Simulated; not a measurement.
# Si: a test of stability by relaxation, part 2 of 3

This session takes Si and sets out to disturb the structure and relax it again and break the symmetry and see whether a relaxation comes back.

DFT LDA, scalar-relativistic, plane waves, PAW. The steps go on from the part before.

### 6 The reference: the undisturbed cell on the scan's mesh

input.yaml

```yaml
crystal:
  lattice:
    - [-6.6025437084, 0.0, -3.8167298995]
    - [6.6025437084, 0.0, -3.8167298995]
    - [0.0, -6.6025437084, 3.8167298995]
  atoms:
    - { symbol: Si, position: [0.5711566701, 0.25, 0.3211566701] }
    - { symbol: Si, position: [0.3211566701, 0.5, 0.8211566701] }
    - { symbol: Si, position: [0.0711566701, 0.75, 0.3211566701] }
    - { symbol: Si, position: [0.8211566701, 1.0, 0.8211566701] }
    - { symbol: Si, position: [0.1788433299, 1.0, 0.1788433299] }
    - { symbol: Si, position: [0.9288433299, 0.25, 0.6788433299] }
    - { symbol: Si, position: [0.6788433299, 0.5, 0.1788433299] }
    - { symbol: Si, position: [0.4288433299, 0.75, 0.6788433299] }
    - { symbol: Si, position: [0.5, 0.3211566701, 0.8211566701] }
    - { symbol: Si, position: [0.25, 0.5711566701, 0.3211566701] }
    - { symbol: Si, position: [0.0, 0.8211566701, 0.8211566701] }
    - { symbol: Si, position: [0.75, 0.0711566701, 0.3211566701] }
    - { symbol: Si, position: [0.5, 0.6788433299, 0.1788433299] }
    - { symbol: Si, position: [0.25, 0.9288433299, 0.6788433299] }
    - { symbol: Si, position: [0.0, 0.1788433299, 0.1788433299] }
    - { symbol: Si, position: [0.75, 0.4288433299, 0.6788433299] }
basis:
  ecutwfc: 420
kpoints:
  mp_grid: { grid: [6, 6, 6] }
hamiltonian:
  xc: lda
scf:
  occupations: { method: gaussian, width: 0.03 }
output:
  forces: true
  stress: true
  eigenvalues: true
```

Started as:

```sh
$ dft run input.yaml --threads 2 --pin off --max-ram 5120MiB --backend cpu --events-out ev --progress --plain --runs-dir out
```

The program printed:

```text
Warning: RAYON_NUM_THREADS=2 ignored (pool sized by the plan → 2); use --threads N
Engine: dft, x86_64-unknown-linux-gnu
Pseudopotentials: kind: paw
Pseudopotential: Si, paw, valence charge 4, recommended cutoff 420 eV (normal), Si.paw
Functional definition: SPW92
  exchange = slater_x
  correlation = pw_c
Crystal: 16 atoms, lattice volume = 332.770 Å³
Basis set: ecut = 420 eV, 6533 PW (Γ)
Bands: 48, of which v1, the nominal top of the filled ones, is band 32 counted from 1 (31 counted from 0)
Symmetry: 64 space group operations
Space group: I4/mmm (ITA 139), of the structure as read, at distance tolerance 6.9e-5 Å
k-points: 30 of 216
Non-local potential: Si, projectors of the file, l = 0: 2, l = 1: 2, l = 2: 2
PAW form: soft (Blöchl's): semilocal exchange-correlation on the pseudo side does not see the compensation charge
PAW frozen core: Si, regenerated for the run's functional, and the local potential with it (the file was generated under x = pbe(κ = 0.804, μ = 0.2195149727645171), c = pbe(β = 0.06672455060314922))
PAW one-centre angular grid: Si, 110 points (default); XC on 64 Gauss nodes
Initial density: superposition of atomic densities (neutral atoms: chi_scale 0, normalization atom), corrected by the library's trained network
Initial wavefunctions: pseudopotential atomic-orbital guess
Functional: x = slater, c = lda
SCF iter   1: F=—  HF=-9736.559294 eV  |F-HF|=—  |Δ(HF+E_count)|=         —  Δρ=3.50e-3  dr2=3.50e-2  ethr=1.77e-3  ⟨swp⟩=6.9  Hψ=7070  notcnv=0  defer=33
preconditioner: auto → Resta (q_TF=auto, 2.073 Å⁻¹)  ε∞=5.4  [insulator: Δε(μ)=0.140 eV  Ē_g=7.728 eV  σ=0.030 eV  W_gap=1.00  n_scr=46 (ndim 8)  ℏωp=16.3 eV  f_vac=0.000  D(μ)=0.00/eV (n_scr^D=0)  ε∞_Penn≈5.4]
SCF iter   2: F=—  HF=-9736.552612 eV  |F-HF|=—  |Δ(HF+E_count)|=   6.68e-3  Δρ=1.94e-3  dr2=1.05e-2  ethr=5.46e-5  ⟨swp⟩=2.4  Hψ=2334  notcnv=0  defer=161
SCF iter   3: F=—  HF=-9736.549809 eV  |F-HF|=—  |Δ(HF+E_count)|=   2.80e-3  Δρ=1.84e-4  dr2=1.28e-4  ethr=1.64e-5  ⟨swp⟩=2.8  Hψ=2300  notcnv=0  defer=34
automatic band count: iteration 3 solves 42 bands in place of 48: the levels show a gap, and the empty bands left out lie too high to hold charge; the band table lists the bands solved (type scf.n_extra_bands for more)
SCF iter   4: F=—  HF=-9736.549803 eV  |F-HF|=—  |Δ(HF+E_count)|=   5.92e-6  Δρ=5.04e-5  dr2=1.41e-5  ethr=2.01e-7  ⟨swp⟩=1.6  Hψ=1667  notcnv=0  defer=34
SCF iter   5: F=—  HF=-9736.549838 eV  |F-HF|=—  |Δ(HF+E_count)|=   3.56e-5  Δρ=1.08e-5  dr2=6.62e-7  ethr=2.21e-8  ⟨swp⟩=2.0  Hψ=2087  notcnv=0  defer=34
SCF iter   6: F=-9736.549838 eV  HF=-9736.549838 eV  |F-HF|=1.96e-9  |Δ(HF+E_count)|=   2.05e-8  Δρ=1.38e-6  dr2=1.07e-8  ethr=1.56e-10  ⟨swp⟩=10.5  Hψ=5842  notcnv=0
SCF 1 converged in 6 iterations: F = -9736.549838 eV  dr2 = 1.07e-8
SCF converged after 6 iterations
Free energy (F): -9736.549838 eV
Harris-Foulkes:  -9736.549838 eV  (|F-HF|=1.96e-9)
Internal energy: -9736.549831 eV  (E = F + TS)
E sigma→0 (E₀):  -9736.549835 eV
Entropy (-TS):   -0.000008 eV (-0.000 meV/atom)
Fermi energy:    5.930639 eV
--- Per-component energies (eV) ---
  E_band       = 37.493288
  E_kinetic    = 650.116104
  E_local      = -560.544655  (includes V_loc(G=0)·N_el)
  E_nonlocal   = 434.141660
  E_hartree    = 157.327252
  E_xc         = -877.488972
  E_vxc        = -754.724083  (∫ρ·V_xc dr)
  E_paw        = -7778.437894  (= ΣΔE_a)
  E_vpaw       = -46.149995  (= ΣTr[D̂ρ^β])
  E_aug_tail   = 0.000092  (compensation charges beyond the density's cutoff)
  E_ewald      = -1763.012710
  E_core_change = 1.349292  (= ΣΔE_core)
  E_smearing   = -0.000008  (= −TS)
  E_closure    = 0.000000  (closes the sum)
  Σ components = -9736.549838   (vs F -9736.549838, Δ=0.00e0)
--- Forces (eV/Å), atoms counted from 1 ---
  atom   1  Si    -0.00364328    -0.00364328    -0.00000000
  atom   2  Si    -0.00364328    -0.00364328    -0.00000000
  atom   3  Si    -0.00364328    -0.00364328    -0.00000000
  atom   4  Si    -0.00364328    -0.00364328     0.00000000
  atom   5  Si     0.00364328     0.00364328     0.00000000
  atom   6  Si     0.00364328     0.00364328    -0.00000000
  atom   7  Si     0.00364328     0.00364328     0.00000000
  atom   8  Si     0.00364328     0.00364328     0.00000000
  atom   9  Si     0.00364328    -0.00364328    -0.00000000
  atom  10  Si     0.00364328    -0.00364328     0.00000000
  atom  11  Si     0.00364328    -0.00364328     0.00000000
  atom  12  Si     0.00364328    -0.00364328     0.00000000
  atom  13  Si    -0.00364328     0.00364328    -0.00000000
  atom  14  Si    -0.00364328     0.00364328    -0.00000000
  atom  15  Si    -0.00364328     0.00364328    -0.00000000
  atom  16  Si    -0.00364328     0.00364328    -0.00000000
  max |Σ_I F_I| component: 7.46e-17 eV/Å
--- Stress (GPa, compression-positive) ---
        0.041784       0.000000       0.000000
        0.000000       0.041784       0.000000
       -0.000000       0.000000      -0.036905
  P = ⅓ Tr σ = 0.0156 GPa (0.156 kbar)
--- Band table (eV; the first three rows and the last of 30) ---
  k-point 0: bands = ["-6.3295", "-4.1857", "-4.1857", "-4.0781", "-4.0781", "-3.4000", "-2.1347", "-2.1347", "-2.1347", "-2.1347", "-2.0132", "-1.1602", "-1.1602", "0.2340", "0.2340", "0.7049", "2.0190", "2.4325", "2.4325", "2.8769", "3.7783", "3.7783", "3.7783", "3.7783", "3.8045", "3.8045", "4.3582", "4.3582", "5.3018", "5.6462", "5.8729", "5.8729", "6.0193", "6.0193", "6.1328", "7.2052", "7.2052", "7.2052", "7.2052", "7.2414", "7.4253", "7.4253"]
  k-point 1: bands = ["-6.2516", "-4.5316", "-4.2181", "-4.2181", "-3.9977", "-2.9103", "-2.3118", "-2.2406", "-2.2406", "-2.0272", "-2.0272", "-0.9511", "-0.9511", "-0.1177", "0.6742", "0.8921", "2.1466", "2.1466", "2.3852", "2.9434", "3.3292", "3.3292", "3.6573", "3.6573", "4.0055", "4.0055", "4.1917", "4.4206", "4.7941", "5.2775", "5.5189", "5.6408", "6.2327", "6.4893", "6.4893", "7.0252", "7.0252", "7.4658", "7.4799", "7.5085", "7.6703", "7.6703"]
  k-point 2: bands = ["-6.0198", "-5.1331", "-4.2774", "-4.2774", "-3.7590", "-2.8618", "-2.3909", "-2.3909", "-2.1979", "-1.7971", "-1.7971", "-0.7800", "-0.5510", "-0.5510", "1.4369", "1.6431", "1.6552", "1.6552", "2.6164", "2.6164", "2.8459", "3.1383", "3.4978", "3.4978", "3.8270", "4.0368", "4.0956", "4.2954", "4.2954", "4.6021", "5.0833", "5.2186", "6.4862", "6.6616", "6.6616", "7.3524", "7.5329", "7.5329", "7.7532", "7.9109", "8.0506", "8.4124"]
  k-point 29: bands = ["-5.2977", "-5.2977", "-4.4493", "-4.4493", "-4.3628", "-4.3628", "-1.8947", "-1.8947", "-1.8947", "-1.8947", "0.3297", "0.3297", "0.4497", "0.4497", "0.4874", "0.4874", "0.8843", "0.8843", "2.7360", "2.7360", "2.9612", "2.9612", "3.1956", "3.1956", "3.1956", "3.1956", "3.8284", "3.8284", "3.9127", "3.9127", "4.2186", "4.2186", "6.6924", "6.6924", "7.4136", "7.4136", "7.7037", "7.7037", "7.7369", "7.7369", "9.6717", "9.6717"]
```

It took 10 s on 2 threads of Oxide Virtual Turin-like (Zen 5), shared host; peak memory 0.78 GiB.

The cell is repeated 4 times, 16 atoms in all. Reference values: F = -9736.5498 eV; pressure 0.02 GPa; largest force 0.005 eV/Å; gap on the mesh 0.12 eV.

### 7 Breaking the symmetry

All atoms moved at random, sigma 0.15 Å a component. Displacements in the unstrained cell, with the mean shift removed:

| atom | ux (Å) | uy (Å) | uz (Å) |
| --- | --- | --- | --- |
| Si1 | -0.210 | 0.132 | -0.022 |
| Si2 | -0.424 | -0.035 | -0.039 |
| Si3 | 0.128 | 0.013 | 0.297 |
| Si4 | 0.180 | 0.095 | 0.080 |
| Si5 | -0.007 | -0.101 | 0.248 |
| Si6 | -0.009 | 0.050 | 0.016 |
| Si7 | 0.000 | 0.194 | 0.023 |
| Si8 | -0.044 | -0.272 | -0.264 |
| Si9 | -0.120 | 0.188 | 0.273 |
| Si10 | 0.001 | -0.065 | -0.205 |
| Si11 | 0.117 | -0.082 | 0.009 |
| Si12 | 0.242 | -0.196 | -0.191 |
| Si13 | -0.265 | -0.009 | -0.061 |
| Si14 | 0.250 | 0.108 | -0.247 |
| Si15 | -0.051 | -0.002 | 0.095 |
| Si16 | 0.213 | -0.018 | -0.011 |

### 8 The disturbed cell, one point

input.yaml

```yaml
crystal:
  lattice:
    - [-6.6025437084, 0.0, -3.8167298995]
    - [6.6025437084, 0.0, -3.8167298995]
    - [0.0, -6.6025437084, 3.8167298995]
  atoms:
    - { symbol: Si, position: [0.5799578295, 0.2269249404, 0.3012100442] }
    - { symbol: Si, position: [0.3610822281, 0.4756814827, 0.8264600207] }
    - { symbol: Si, position: [0.0215358621, 0.7197311399, 0.3191739313] }
    - { symbol: Si, position: [0.7898427867, 0.9959234403, 0.8067738001] }
    - { symbol: Si, position: [0.15460419, 0.974711336, 0.1941928316] }
    - { symbol: Si, position: [0.9236193312, 0.2433966037, 0.671256102] }
    - { symbol: Si, position: [0.6611405281, 0.4823683438, 0.1494189118] }
    - { symbol: Si, position: [0.4874439323, 0.8018723214, 0.7200411667] }
    - { symbol: Si, position: [0.4591624583, 0.2620686206, 0.7926790539] }
    - { symbol: Si, position: [0.2816959553, 0.6030678525, 0.3310106116] }
    - { symbol: Si, position: [-0.0038777792, 0.8350705754, 0.8335448729] }
    - { symbol: Si, position: [0.7715381792, 0.1293783797, 0.3508609032] }
    - { symbol: Si, position: [0.5288102036, 0.6674942447, 0.1802476525] }
    - { symbol: Si, position: [0.2552171001, 0.9719141163, 0.6624667715] }
    - { symbol: Si, position: [-0.0084047407, 0.1626686384, 0.1791056752] }
    - { symbol: Si, position: [0.7366319356, 0.4477279642, 0.6815576509] }
basis:
  ecutwfc: 420
kpoints:
  mp_grid: { grid: [6, 6, 6] }
hamiltonian:
  xc: lda
scf:
  occupations: { method: gaussian, width: 0.03 }
output:
  forces: true
  stress: true
  eigenvalues: true
```

Started as:

```sh
$ dft run input.yaml --threads 2 --pin off --max-ram 5120MiB --backend cpu --events-out ev --progress --plain --runs-dir out
```

The program printed, cut to the lines that bear on the results:

```text
Warning: RAYON_NUM_THREADS=2 ignored (pool sized by the plan → 2); use --threads N
[...]
[... 3 set-up lines as earlier in the session ...]
[...]
Crystal: 16 atoms, lattice volume = 332.770 Å³
Basis set: ecut = 420 eV, 6533 PW (Γ)
Bands: 48, of which v1, the nominal top of the filled ones, is band 32 counted from 1 (31 counted from 0)
[... 1 set-up line as earlier in the session ...]
[...]
  atom   5  Si    -0.38219688     0.51399594    -1.62679534
  atom   6  Si     0.40652603    -2.90482441    -1.17516136
  atom   7  Si    -2.53401824     0.56142131     2.72423033
  atom   8  Si     5.41190090     5.46662699    12.29987472
[...]
--- Stress (GPa, compression-positive) ---
       11.093020       0.651788      -0.002096
        0.651788       3.995111       8.955062
       -0.002096       8.955062      13.996167
  P = ⅓ Tr σ = 9.6948 GPa (96.948 kbar)
--- Band table (eV; the first three rows and the last of 112) ---
[...]
```

Run time: 67 s. Hardware: 2 threads of Oxide Virtual Turin-like (Zen 5), shared host; peak memory 1.4 GiB.

(Continued in part 3 of 3.)
